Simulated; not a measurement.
# Excited configurations of Tm

Aim: excitation energies and quantum defects of the outer electron of Tm, by total-energy differences.

Method: Dirac Kohn-Sham, BLYP, spin-unpolarised, spherical densities, finite nucleus; open shells are shared between the two j in proportion to 2j + 1. Code: a radial shooting solver on a logarithmic mesh, Libxc functionals.

4 further runs of the same task are left out: 4 that didn't finish.

## (1) What is computed

- element: thulium (Z = 69)
- charge: 0
- electrons: 69
- configuration: [Xe] 4f13 6s2
- nuclear rms radius: 5.2256 fm

The outer shells:

Tm
```
[Xe] core
4f [↑↓][↑↓][↑↓][↑↓][↑↓][↑↓][↑ ]
6s [↑↓]
```

## (2) Ground configuration: [Xe] 4f13 6s2

Input:

```text
Z 69
configuration [Xe] 4f13 6s2
relativity Dirac
functional b88,lyp
spin unpolarised
j_filling average
nucleus finite rms 5.2256 fm
c 137.035999084
```

## (3) The ion: [Xe] 4f13 6s1

Changes since step 2:

```diff
@@ -1,3 +1,3 @@
 Z 69
-configuration [Xe] 4f13 6s2
+configuration [Xe] 4f13 6s1
 relativity Dirac
```

## (4) Outer electron in 6p: [Xe] 4f13 6s1 6p1

Changes since step 3:

```diff
@@ -1,3 +1,3 @@
 Z 69
-configuration [Xe] 4f13 6s1
+configuration [Xe] 4f13 6s1 6p1
 relativity Dirac
```

## (5) Outer electron in 6d: [Xe] 4f13 6s1 6d1

Changes since step 4:

```diff
@@ -1,3 +1,3 @@
 Z 69
-configuration [Xe] 4f13 6s1 6p1
+configuration [Xe] 4f13 6s1 6d1
 relativity Dirac
```

## (6) Outer electron in 7s: [Xe] 4f13 6s1 7s1

Changes since step 5:

```diff
@@ -1,3 +1,3 @@
 Z 69
-configuration [Xe] 4f13 6s1 6d1
+configuration [Xe] 4f13 6s1 7s1
 relativity Dirac
```

## (7) Outer electron in 7p: [Xe] 4f13 6s1 7p1

Changes since step 6:

```diff
@@ -1,3 +1,3 @@
 Z 69
-configuration [Xe] 4f13 6s1 7s1
+configuration [Xe] 4f13 6s1 7p1
 relativity Dirac
```

What does the calculation give? Wanted: for each run, outer orbital; excitation; binding; n*; quantum defect; <r>.

**Answer**, as computed:

| outer orbital | excitation (eV) | binding (eV) | n* | quantum defect | <r> (bohr) |
| --- | --- | --- | --- | --- | --- |
| 6p | 2.903 | 3.524 | 1.965 | 4.035 | 5.727 |
| 6d | 5.074 | 1.354 | 3.170 | 2.830 | 12.20 |
| 7s | 4.309 | 2.119 | 2.534 | 4.466 | 9.822 |

Binding is E(ion) − E, and n* = 1/√(2·binding) in atomic units. The Δ-SCF energy to the ion that was run is 6.428 eV (NIST's first ionisation energy, to the ion's ground state: 6.184 eV, measured). Mean quantum defects: p 4.04, d 2.83, s 4.47. They fall with l, since high-l orbitals stay out of the core. Self-interaction in the functional shifts them, so they are the method's values and not measured ones. Spin polarisation and multiplet splitting are left out, so open shells lie too high by an amount that depends on their filling. Sharing an open shell by 2j + 1 raises it above the true ground level by a part of the spin-orbit splitting, which enters the differences from NIST.

**Sources of the measured values.**

NIST reports: ionisation energy of Tm 6.1844 eV.

Time and hardware: 6 timed runs behind this (1 unconverged or failed) lasted 0.24 to 1.9 s of wall time each (median 0.43 s), on one thread (processor not recorded).
